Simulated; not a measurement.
# Hg: energies, forces and stress near the listed structure, part 2 of 2

How do energy, forces, pressure and gap of Hg change under further strains and shifts, swapped elements, distortions that keep the symmetry? Each case is one self-consistent run.

DFT PBEsol, scalar-relativistic, plane waves, PAW. The steps go on from the part before.

## 5. A distortion that keeps the symmetry

Against the listed cell: strain xx, yy, zz, yz, xz, xy = -8.6, +0.7, +0.1, +0.0, -1.7, +0.0 %; atoms moved by 0.03 Å root mean square, at most 0.03 Å.

input.yaml reads:

```yaml
crystal:
  lattice:
    - [3.120236829, 0.0, -0.056353633]
    - [0.0, 5.5371261085, 0.0]
    - [-1.6038335776, 0.0, 3.056303075]
  atoms:
    - { symbol: Hg, position: [0.6613134128, 0.25, 0.8111207698] }
    - { symbol: Hg, position: [0.3386865872, 0.75, 0.1888792302] }
basis:
  ecutwfc: 420
kpoints:
  mp_grid: { grid: [12, 8, 12] }
hamiltonian:
  xc: pbesol
scf:
  occupations: { method: gaussian, width: 0.05 }
output:
  forces: true
  stress: true
  eigenvalues: true
  populations: true
```

Started as:

```console
dft run input.yaml --threads 1 --pin off --max-ram 1331MiB --backend cpu --events-out ev --progress --plain --runs-dir out
```

Standard output:

```text
Warning: RAYON_NUM_THREADS=1 ignored (pool sized by the plan → 1); use --threads N
Engine: dft, x86_64-unknown-linux-gnu
Pseudopotentials: kind: paw
Pseudopotential: Hg, paw, valence charge 20, recommended cutoff 420 eV (normal), Hg.paw
Functional definition: PBEsol
  exchange = pbesol_x
  correlation = pbesol_c
Crystal: 2 atoms, lattice volume = 52.304 Å³
Basis set: ecut = 420 eV, 1019 PW (Γ), exchange–correlation on 48×80×48 points (8 copies of the dense FFT grid, shifted against one another)
Bands: 24, of which v1, the nominal top of the filled ones, is band 20 counted from 1 (19 counted from 0)
Symmetry: 4 space group operations
Space group: P21/m (ITA 11), of the structure as read, at distance tolerance 3.7e-5 Å
k-points: 370 of 1152
Non-local potential: Hg, projectors of the file, l = 0: 3, l = 1: 2, l = 2: 2, l = 3: 1
PAW form: soft (Blöchl's): semilocal exchange-correlation on the pseudo side does not see the compensation charge
PAW frozen core: Hg, regenerated for the run's functional, and the local potential with it (the file was generated under x = pbe(κ = 0.804, μ = 0.2195149727645171), c = pbe(β = 0.06672455060314922))
PAW one-centre angular grid: Hg, 590 points (default); XC on 64 Gauss nodes
Initial density: superposition of atomic densities (neutral atoms: chi_scale 0, normalization atom), corrected by the library's trained network
Initial wavefunctions: pseudopotential atomic-orbital guess
Functional: x = pbesol(κ = 0.804, μ = 0.12345679012345678), c = pbesol(β = 0.046)
SCF iter   1: F=—  HF=-27335.948994 eV  |F-HF|=—  |Δ(HF+E_count)|=         —  Δρ=3.24e-3  dr2=4.67e-3  ethr=1.77e-3  ⟨swp⟩=5.9  Hψ=34072  notcnv=0
preconditioner: auto → Kerker (q_TF=auto, 2.609 Å⁻¹)  [metal: Δε(μ)=0.007 eV  Ē_g=10.839 eV  σ=0.050 eV  W_gap=0.08  n_scr=22 (ndim 8)  ℏωp=25.2 eV  f_vac=0.001  D(μ)=0.63/eV (n_scr^D=2)]
SCF iter   2: F=—  HF=-27335.948720 eV  |F-HF|=—  |Δ(HF+E_count)|=   2.74e-4  Δρ=1.42e-3  dr2=7.20e-4  ethr=1.17e-5  ⟨swp⟩=2.2  Hψ=15766  notcnv=0
SCF iter   3: F=—  HF=-27335.948507 eV  |F-HF|=—  |Δ(HF+E_count)|=   2.13e-4  Δρ=4.09e-4  dr2=4.03e-5  ethr=1.80e-6  ⟨swp⟩=2.0  Hψ=13079  notcnv=0
SCF iter   4: F=—  HF=-27335.948509 eV  |F-HF|=—  |Δ(HF+E_count)|=   1.44e-6  Δρ=5.45e-5  dr2=1.37e-6  ethr=1.01e-7  ⟨swp⟩=2.1  Hψ=13621  notcnv=0
SCF iter   5: F=—  HF=-27335.948509 eV  |F-HF|=—  |Δ(HF+E_count)|=   1.04e-7  Δρ=1.90e-5  dr2=2.17e-7  ethr=3.43e-9  ⟨swp⟩=2.0  Hψ=13321  notcnv=0
SCF iter   6: F=-27335.948509 eV  HF=-27335.948509 eV  |F-HF|=1.19e-9  |Δ(HF+E_count)|=   3.49e-8  Δρ=3.59e-6  dr2=8.52e-9  ethr=2.50e-10  ⟨swp⟩=4.2  Hψ=30209  notcnv=0
SCF 1 converged in 6 iterations: F = -27335.948509 eV  dr2 = 8.52e-9
SCF converged after 6 iterations
Free energy (F): -27335.948509 eV
Harris-Foulkes:  -27335.948509 eV  (|F-HF|=1.19e-9)
Internal energy: -27335.947764 eV  (E = F + TS)
E sigma→0 (E₀):  -27335.948136 eV
Entropy (-TS):   -0.000745 eV (-0.372 meV/atom)
Fermi energy:    12.510704 eV
--- Per-component energies (eV) ---
  E_band       = -846.913946
  E_kinetic    = 1208.531672
  E_local      = -5322.818137  (includes V_loc(G=0)·N_el)
  E_nonlocal   = 152.928301
  E_hartree    = 2264.296509
  E_xc         = -437.349029
  E_vxc        = -522.563463  (∫ρ·V_xc dr)
  E_paw        = -19602.953464  (= ΣΔE_a)
  E_vpaw       = -891.583213  (= ΣTr[D̂ρ^β])
  E_aug_tail   = 0.001771  (compensation charges beyond the density's cutoff)
  E_ewald      = -5599.242692
  E_core_change = 0.657303  (= ΣΔE_core)
  E_smearing   = -0.000745  (= −TS)
  E_closure    = -0.000000  (closes the sum)
  Σ components = -27335.948509   (vs F -27335.948509, Δ=0.00e0)
--- Forces (eV/Å), atoms counted from 1 ---
  atom   1  Hg    -0.00201657     0.00000000    -0.03236124
  atom   2  Hg     0.00201657    -0.00000000     0.03236124
  max |Σ_I F_I| component: 6.94e-18 eV/Å
--- Stress (GPa, compression-positive) ---
       -1.658653       0.000000      -0.190646
        0.000000      -2.734223       0.000000
       -0.190646       0.000000      -2.040498
  P = ⅓ Tr σ = -2.1445 GPa (-21.445 kbar)
--- Band table (eV; the first three rows and the last of 370) ---
  k-point 0: bands = ["-101.8462", "-101.8458", "-50.2423", "-50.2262", "-50.2230", "-50.2223", "-50.2219", "-50.2197", "4.4029", "5.1788", "5.7855", "5.7934", "6.0983", "6.2870", "6.3963", "6.4491", "6.5774", "6.9046", "6.9624", "10.6228", "11.3660", "22.5429", "25.3296", "25.3553"]
  k-point 1: bands = ["-101.8462", "-101.8458", "-50.2419", "-50.2270", "-50.2232", "-50.2232", "-50.2221", "-50.2198", "4.5263", "5.2278", "5.7563", "5.8228", "6.1408", "6.2547", "6.4321", "6.4845", "6.5538", "6.8408", "6.9492", "10.6672", "11.5996", "21.1475", "25.0443", "25.3003"]
  k-point 2: bands = ["-101.8461", "-101.8457", "-50.2408", "-50.2293", "-50.2258", "-50.2239", "-50.2227", "-50.2201", "4.8564", "5.3079", "5.7845", "5.8692", "6.1587", "6.2831", "6.4960", "6.5319", "6.5857", "6.6417", "6.9730", "10.8168", "12.2373", "18.8450", "23.2685", "23.9337"]
  k-point 369: bands = ["-101.8453", "-101.8453", "-50.2516", "-50.2516", "-50.2302", "-50.2302", "-50.2260", "-50.2260", "5.3969", "5.3969", "5.6794", "5.6794", "6.4768", "6.4768", "6.8126", "6.8126", "7.1385", "7.1385", "11.5996", "11.5996", "12.6488", "12.6488", "21.0234", "21.0234"]
--- Löwdin populations: 2 sites ---
  site symbol       q [e]
     0     Hg     19.7883
     1     Hg     19.7883
  spilling = 0.010585 (of n_electrons = 40.000000)
```

Run time: 40 s. Hardware: 1 thread of an x86-64 CPU, shared host; peak memory 0.58 GiB.

Site by site:

| atom | Löwdin electrons |
| --- | --- |
| Hg1 | 19.79 |
| Hg2 | 19.79 |

The Löwdin counts miss 0.42 of the 40 electrons, which the atomic orbitals do not span, so they are no charges.

## 6. Substitution of an element, cell strained: Hg → Zn, first probe

Against the listed cell: Zn takes all sites of Hg, and lengths are scaled by 0.955 as a first guess of the size; strain xx, yy, zz, yz, xz, xy = -0.8, -1.8, -2.8, +0.0, -2.0, +0.0 %; atoms moved by 0.25 Å root mean square, at most 0.25 Å.

input.yaml reads:

```yaml
crystal:
  lattice:
    - [3.2320876662, 0.0, -0.0651630578]
    - [0.0, 5.1566240045, 0.0]
    - [-1.6673412674, 0.0, 2.8381750795]
  atoms:
    - { symbol: Zn, position: [0.5837858568, 0.25, 0.8141473682] }
    - { symbol: Zn, position: [0.4162141432, 0.75, 0.1858526318] }
basis:
  ecutwfc: 420
kpoints:
  mp_grid: { grid: [6, 4, 6] }
hamiltonian:
  xc: pbesol
scf:
  occupations: { method: gaussian, width: 0.1 }
output:
  forces: true
  stress: true
  eigenvalues: true
```

Started as:

```console
dft run input.yaml --threads 1 --pin off --max-ram 1331MiB --backend cpu --events-out ev --progress --plain --runs-dir out
```

Standard output:

```text
[... 28 lines left out ...]
SCF 1 converged in 7 iterations: F = -6560.568547 eV  dr2 = 8.97e-8
SCF converged after 7 iterations
Free energy (F): -6560.568547 eV
Harris-Foulkes:  -6560.568547 eV  (|F-HF|=1.10e-7)
Internal energy: -6560.565302 eV  (E = F + TS)
E sigma→0 (E₀):  -6560.566925 eV
Entropy (-TS):   -0.003245 eV (-1.623 meV/atom)
Fermi energy:    5.533532 eV
--- Per-component energies (eV) ---
  E_band       = -11.288164
  E_kinetic    = 257.178129
  E_local      = -3607.194954  (includes V_loc(G=0)·N_el)
  E_nonlocal   = 1228.836881
  E_hartree    = 1499.970734
  E_xc         = -267.473573
  E_vxc        = -99.601676  (∫ρ·V_xc dr)
  E_paw        = -3580.468990  (= ΣΔE_a)
  E_vpaw       = -790.424106  (= ΣTr[D̂ρ^β])
  E_aug_tail   = -0.000725  (compensation charges beyond the density's cutoff)
  E_ewald      = -2093.007516
  E_core_change = 1.594710  (= ΣΔE_core)
  E_smearing   = -0.003245  (= −TS)
  E_closure    = -0.000000  (closes the sum)
  Σ components = -6560.568547   (vs F -6560.568547, Δ=0.00e0)
--- Forces (eV/Å), atoms counted from 1 ---
  atom   1  Zn    -0.02749222     0.00000000    -0.01129962
  atom   2  Zn     0.02749222     0.00000000     0.01129962
  max |Σ_I F_I| component: 3.47e-18 eV/Å
--- Stress (GPa, compression-positive) ---
      -10.359574       0.000000      -0.463970
        0.000000      -7.611360       0.000000
       -0.463970       0.000000      -9.773936
  P = ⅓ Tr σ = -9.2483 GPa (-92.483 kbar)
--- Band table (eV; the first three rows and the last of 60) ---
  k-point 0: bands = ["-1.8382", "-1.3952", "-1.2249", "-1.1939", "-1.1544", "-1.1125", "-1.0947", "-1.0577", "-0.9779", "-0.9670", "-0.8277", "4.0224", "4.3567", "15.2722", "16.9913", "17.2886"]
  k-point 1: bands = ["-1.3750", "-1.3198", "-1.2008", "-1.1740", "-1.1678", "-1.0669", "-1.0499", "-1.0181", "-1.0060", "-1.0044", "-0.8773", "4.4487", "5.0131", "11.8301", "14.5108", "15.5630"]
  k-point 2: bands = ["-1.3325", "-1.2673", "-1.2454", "-1.1407", "-1.1157", "-1.0607", "-1.0362", "-0.9420", "-0.9329", "-0.9135", "0.4758", "5.7780", "6.8110", "7.2205", "12.0791", "12.9244"]
  k-point 59: bands = ["-1.4082", "-1.4082", "-1.3257", "-1.3257", "-1.0003", "-1.0003", "-0.8923", "-0.8923", "-0.8366", "-0.8366", "4.4538", "4.4538", "4.6632", "4.6632", "13.7017", "13.7017"]
```

Run time: 5.1 s. Hardware: 1 thread of an x86-64 CPU, shared host; peak memory 0.35 GiB.

## 7. One element swapped, cell strained: Hg → Zn

input.yaml, as its differences from that of step 6:

```diff
@@ -11,3 +11,3 @@
 kpoints:
-  mp_grid: { grid: [6, 4, 6] }
+  mp_grid: { grid: [16, 8, 16] }
 hamiltonian:
```

Started as:

```console
dft run input.yaml --threads 1 --pin off --max-ram 1331MiB --backend cpu --events-out ev --progress --plain --runs-dir out
```

Standard output:

```text
Warning: RAYON_NUM_THREADS=1 ignored (pool sized by the plan → 1); use --threads N
[... 2 set-up lines as earlier in the session ...]
Pseudopotential: Zn, paw, valence charge 12, recommended cutoff 420 eV (normal), Zn.paw
[... 3 set-up lines as earlier in the session ...]
Crystal: 2 atoms, lattice volume = 46.743 Å³
Basis set: ecut = 420 eV, 937 PW (Γ), exchange–correlation on 48×72×48 points (8 copies of the dense FFT grid, shifted against one another)
Bands: 16, of which v1, the nominal top of the filled ones, is band 12 counted from 1 (11 counted from 0)
[... 1 set-up line as earlier in the session ...]
Space group: P21/m (ITA 11), of the structure as read, at distance tolerance 3.6e-5 Å
k-points: 650 of 2048
Non-local potential: Zn, projectors of the file, l = 0: 2, l = 1: 2, l = 2: 3, l = 3: 1
[... 1 set-up line as earlier in the session ...]
PAW frozen core: Zn, regenerated for the run's functional, and the local potential with it (the file was generated under x = pbe(κ = 0.804, μ = 0.2195149727645171), c = pbe(β = 0.06672455060314922))
PAW one-centre angular grid: Zn, 590 points (default); XC on 64 Gauss nodes
[... 3 set-up lines as earlier in the session ...]
SCF iter   1: F=—  HF=-6560.631951 eV  |F-HF|=—  |Δ(HF+E_count)|=         —  Δρ=8.70e-4  dr2=3.85e-4  ethr=1.77e-3  ⟨swp⟩=5.6  Hψ=49477  notcnv=0
preconditioner: auto → Kerker (q_TF=auto, 2.441 Å⁻¹)  [metal: Δε(μ)=0.005 eV  Ē_g=10.483 eV  σ=0.100 eV  W_gap=0.03  n_scr=10 (ndim 8)  ℏωp=26.6 eV  f_vac=0.000  D(μ)=0.74/eV (n_scr^D=2)]
SCF iter   2: F=—  HF=-6560.630973 eV  |F-HF|=—  |Δ(HF+E_count)|=   9.78e-4  Δρ=8.33e-4  dr2=3.12e-4  ethr=1.61e-6  ⟨swp⟩=2.2  Hψ=23111  notcnv=0
SCF iter   3: F=—  HF=-6560.631022 eV  |F-HF|=—  |Δ(HF+E_count)|=   4.93e-5  Δρ=7.16e-4  dr2=1.13e-4  ethr=1.30e-6  ⟨swp⟩=2.0  Hψ=18143  notcnv=0
SCF iter   4: F=—  HF=-6560.630936 eV  |F-HF|=—  |Δ(HF+E_count)|=   8.65e-5  Δρ=1.85e-4  dr2=2.37e-5  ethr=4.70e-7  ⟨swp⟩=2.0  Hψ=17270  notcnv=0
SCF iter   5: F=—  HF=-6560.630933 eV  |F-HF|=—  |Δ(HF+E_count)|=   2.45e-6  Δρ=1.03e-4  dr2=4.85e-6  ethr=9.88e-8  ⟨swp⟩=2.2  Hψ=17797  notcnv=0
SCF iter   6: F=—  HF=-6560.630935 eV  |F-HF|=—  |Δ(HF+E_count)|=   1.35e-6  Δρ=1.12e-4  dr2=3.18e-6  ethr=2.02e-8  ⟨swp⟩=2.2  Hψ=16748  notcnv=0
SCF iter   7: F=—  HF=-6560.630934 eV  |F-HF|=—  |Δ(HF+E_count)|=   7.07e-7  Δρ=6.31e-5  dr2=1.10e-6  ethr=1.32e-8  ⟨swp⟩=2.0  Hψ=16904  notcnv=0
SCF iter   8: F=-6560.630934 eV  HF=-6560.630934 eV  |F-HF|=5.17e-8  |Δ(HF+E_count)|=   4.41e-7  Δρ=1.17e-5  dr2=4.06e-8  ethr=4.17e-10  ⟨swp⟩=3.5  Hψ=45924  notcnv=0
SCF 1 converged in 8 iterations: F = -6560.630934 eV  dr2 = 4.06e-8
SCF converged after 8 iterations
Free energy (F): -6560.630934 eV
Harris-Foulkes:  -6560.630934 eV  (|F-HF|=5.17e-8)
Internal energy: -6560.627218 eV  (E = F + TS)
E sigma→0 (E₀):  -6560.629076 eV
Entropy (-TS):   -0.003716 eV (-1.858 meV/atom)
Fermi energy:    5.536896 eV
--- Per-component energies (eV) ---
  E_band       = -11.875438
  E_kinetic    = 256.902368
  E_local      = -3606.800037  (includes V_loc(G=0)·N_el)
  E_nonlocal   = 1229.164820
  E_hartree    = 1499.735935
  E_xc         = -267.297694
  E_vxc        = -99.396467  (∫ρ·V_xc dr)
  E_paw        = -3580.919079  (= ΣΔE_a)
  E_vpaw       = -791.201699  (= ΣTr[D̂ρ^β])
  E_aug_tail   = -0.000725  (compensation charges beyond the density's cutoff)
  E_ewald      = -2093.007516
  E_core_change = 1.594710  (= ΣΔE_core)
  E_smearing   = -0.003716  (= −TS)
  E_closure    = 0.000000  (closes the sum)
  Σ components = -6560.630934   (vs F -6560.630934, Δ=0.00e0)
--- Forces (eV/Å), atoms counted from 1 ---
  atom   1  Zn    -0.02323558     0.00000000     0.00365089
  atom   2  Zn     0.02323558     0.00000000    -0.00365089
  max |Σ_I F_I| component: 0.00e0 eV/Å
--- Stress (GPa, compression-positive) ---
       -9.765880       0.000000       0.200797
        0.000000     -10.708132       0.000000
        0.200797       0.000000     -10.261844
  P = ⅓ Tr σ = -10.2453 GPa (-102.453 kbar)
--- Band table (eV; the first three rows and the last of 650) ---
  k-point 0: bands = ["-1.8451", "-1.4200", "-1.2508", "-1.2158", "-1.1803", "-1.1345", "-1.1168", "-1.0810", "-1.0052", "-0.9943", "-0.8542", "4.0136", "4.3487", "15.2652", "16.9850", "17.2816"]
  k-point 1: bands = ["-1.7706", "-1.4068", "-1.2459", "-1.2103", "-1.1829", "-1.1365", "-1.1136", "-1.0751", "-1.0101", "-1.0000", "-0.8644", "4.0722", "4.4433", "14.6347", "16.0556", "16.9214"]
  k-point 2: bands = ["-1.5590", "-1.3721", "-1.2352", "-1.1972", "-1.1911", "-1.1282", "-1.0996", "-1.0565", "-1.0247", "-1.0187", "-0.8878", "4.2509", "4.7223", "13.0480", "15.0513", "16.1477"]
  k-point 649: bands = ["-1.4320", "-1.4320", "-1.3497", "-1.3497", "-1.0274", "-1.0274", "-0.9150", "-0.9150", "-0.8630", "-0.8630", "4.4445", "4.4445", "4.6579", "4.6579", "13.6952", "13.6952"]
```

It took 50 s on 1 thread of an x86-64 CPU, shared host; peak memory 0.65 GiB.

## 8. One element swapped, cell strained: Hg → Zn, first probe

What differs from the listed cell: Zn takes all sites of Hg, and lengths are scaled by 0.955 as a first guess of the size; strain xx, yy, zz, yz, xz, xy = -1.5, -1.5, -1.5, +0.0, +0.0, +0.0 %.

input.yaml reads:

```yaml
crystal:
  lattice:
    - [3.2082705686, 0.0, 0.0]
    - [0.0, 5.1688020715, 0.0]
    - [-1.5977468361, 0.0, 2.8424705567]
  atoms:
    - { symbol: Zn, position: [0.65155969, 0.25, 0.80422816] }
    - { symbol: Zn, position: [0.34844031, 0.75, 0.19577184] }
basis:
  ecutwfc: 420
kpoints:
  mp_grid: { grid: [6, 4, 6] }
hamiltonian:
  xc: pbesol
scf:
  occupations: { method: gaussian, width: 0.1 }
output:
  forces: true
  stress: true
  eigenvalues: true
```

Started as:

```console
dft run input.yaml --threads 1 --pin off --max-ram 1331MiB --backend cpu --events-out ev --progress --plain --runs-dir out
```

Standard output:

```text
Warning: RAYON_NUM_THREADS=1 ignored (pool sized by the plan → 1); use --threads N
[... 6 set-up lines as earlier in the session ...]
Crystal: 2 atoms, lattice volume = 47.136 Å³
Basis set: ecut = 420 eV, 941 PW (Γ), exchange–correlation on 48×72×48 points (8 copies of the dense FFT grid, shifted against one another)
Bands: 16, of which v1, the nominal top of the filled ones, is band 12 counted from 1 (11 counted from 0)
[... 2 set-up lines as earlier in the session ...]
k-points: 60 of 144
[... 7 set-up lines as earlier in the session ...]
SCF iter   1: F=—  HF=-6560.533692 eV  |F-HF|=—  |Δ(HF+E_count)|=         —  Δρ=1.14e-3  dr2=3.81e-4  ethr=1.77e-3  ⟨swp⟩=5.4  Hψ=4489  notcnv=0
preconditioner: auto → Kerker (q_TF=auto, 2.438 Å⁻¹)  [metal: Δε(μ)=0.058 eV  Ē_g=10.451 eV  σ=0.100 eV  W_gap=0.31  n_scr=10 (ndim 8)  ℏωp=26.5 eV  f_vac=0.000  D(μ)=0.84/eV (n_scr^D=2)]
SCF iter   2: F=—  HF=-6560.532974 eV  |F-HF|=—  |Δ(HF+E_count)|=   7.19e-4  Δρ=1.15e-3  dr2=2.97e-4  ethr=1.59e-6  ⟨swp⟩=2.1  Hψ=2076  notcnv=0
SCF iter   3: F=—  HF=-6560.533016 eV  |F-HF|=—  |Δ(HF+E_count)|=   4.21e-5  Δρ=3.35e-4  dr2=5.88e-5  ethr=1.24e-6  ⟨swp⟩=2.0  Hψ=1575  notcnv=0
SCF iter   4: F=—  HF=-6560.532983 eV  |F-HF|=—  |Δ(HF+E_count)|=   3.27e-5  Δρ=1.36e-4  dr2=1.17e-5  ethr=2.45e-7  ⟨swp⟩=2.0  Hψ=1570  notcnv=0
SCF iter   5: F=—  HF=-6560.532984 eV  |F-HF|=—  |Δ(HF+E_count)|=   8.51e-7  Δρ=1.23e-4  dr2=4.37e-6  ethr=4.86e-8  ⟨swp⟩=1.1  Hψ=976  notcnv=0
SCF iter   6: F=—  HF=-6560.532984 eV  |F-HF|=—  |Δ(HF+E_count)|=   4.68e-7  Δρ=8.30e-5  dr2=1.88e-6  ethr=1.82e-8  ⟨swp⟩=1.0  Hψ=960  notcnv=0
SCF iter   7: F=—  HF=-6560.532984 eV  |F-HF|=—  |Δ(HF+E_count)|=   8.17e-7  Δρ=2.05e-5  dr2=1.26e-7  ethr=7.84e-9  ⟨swp⟩=2.0  Hψ=1560  notcnv=0
SCF iter   8: F=-6560.532983 eV  HF=-6560.532984 eV  |F-HF|=3.12e-8  |Δ(HF+E_count)|=   3.88e-8  Δρ=8.98e-6  dr2=2.37e-8  ethr=4.17e-10  ⟨swp⟩=4.0  Hψ=3355  notcnv=0
SCF 1 converged in 8 iterations: F = -6560.532983 eV  dr2 = 2.37e-8
SCF converged after 8 iterations
Free energy (F): -6560.532983 eV
Harris-Foulkes:  -6560.532984 eV  (|F-HF|=3.12e-8)
Internal energy: -6560.528749 eV  (E = F + TS)
E sigma→0 (E₀):  -6560.530866 eV
Entropy (-TS):   -0.004234 eV (-2.117 meV/atom)
Fermi energy:    5.420561 eV
--- Per-component energies (eV) ---
  E_band       = -13.008706
  E_kinetic    = 257.015672
  E_local      = -3614.825357  (includes V_loc(G=0)·N_el)
  E_nonlocal   = 1229.109710
  E_hartree    = 1503.019376
  E_xc         = -267.307473
  E_vxc        = -99.388655  (∫ρ·V_xc dr)
  E_paw        = -3580.770282  (= ΣΔE_a)
  E_vpaw       = -790.946045  (= ΣTr[D̂ρ^β])
  E_aug_tail   = -0.000735  (compensation charges beyond the density's cutoff)
  E_ewald      = -2088.364369
  E_core_change = 1.594710  (= ΣΔE_core)
  E_smearing   = -0.004234  (= −TS)
  E_closure    = 0.000000  (closes the sum)
  Σ components = -6560.532983   (vs F -6560.532983, Δ=0.00e0)
--- Forces (eV/Å), atoms counted from 1 ---
  atom   1  Zn     0.00087659     0.00000000    -0.01012499
  atom   2  Zn    -0.00087659    -0.00000000     0.01012499
  max |Σ_I F_I| component: 1.73e-18 eV/Å
--- Stress (GPa, compression-positive) ---
      -10.901565       0.000000       0.073944
        0.000000      -7.781674       0.000000
        0.073944       0.000000      -9.939457
  P = ⅓ Tr σ = -9.5409 GPa (-95.409 kbar)
--- Band table (eV; the first three rows and the last of 60) ---
  k-point 0: bands = ["-1.8697", "-1.4658", "-1.2449", "-1.2428", "-1.2021", "-1.1815", "-1.1803", "-1.1769", "-1.1102", "-0.9971", "-0.9483", "3.9349", "4.3060", "15.5052", "16.3520", "17.5028"]
  k-point 1: bands = ["-1.4166", "-1.4021", "-1.2806", "-1.2195", "-1.2139", "-1.1475", "-1.1469", "-1.1255", "-1.0885", "-1.0329", "-0.9766", "4.3502", "4.9462", "11.4896", "14.3846", "15.8143"]
  k-point 2: bands = ["-1.4397", "-1.3385", "-1.3221", "-1.2038", "-1.1740", "-1.1420", "-1.1050", "-1.0377", "-1.0088", "-0.9541", "0.3765", "5.6048", "6.7095", "7.0034", "11.8488", "12.7109"]
  k-point 59: bands = ["-1.4378", "-1.4378", "-1.3511", "-1.3511", "-1.1106", "-1.1106", "-0.9777", "-0.9777", "-0.9489", "-0.9489", "4.2990", "4.2990", "5.1162", "5.1162", "13.1314", "13.1314"]
```

Wall time 4.7 s (1 thread of an x86-64 CPU, shared host); peak memory 0.35 GiB.

## 9. Summary of results

This closing draws on all 2 parts.

```
step                                                case  energy (meV/atom)  pressure (GPa)  largest force (eV/Å)  gap on the mesh (eV)
   3  substitution of an element, cell strained: Hg → Cd                n/a            -5.0                  0.01                  0.00
   4                      a distortion of lower symmetry               +0.0            -2.6                  0.06                  0.00
   5                a distortion that keeps the symmetry              -42.5            -2.1                  0.03                  0.00
   7         one element swapped, cell strained: Hg → Zn                n/a           -10.2                  0.02                  0.00
```

Energies are counted from step 4, with the smearing taken to zero. Other atoms or functionals have another zero of energy (n/a). A gap of 0.00 means none on the mesh at this level.

What this shows: Among the distorted cells of the listed formula and level the largest force, 0.06 eV/Å, comes in step 4, shared by 2 atoms. The distorted cells of the listed formula and level show no gap on the mesh. The runs treat Hg without spin-orbit coupling.
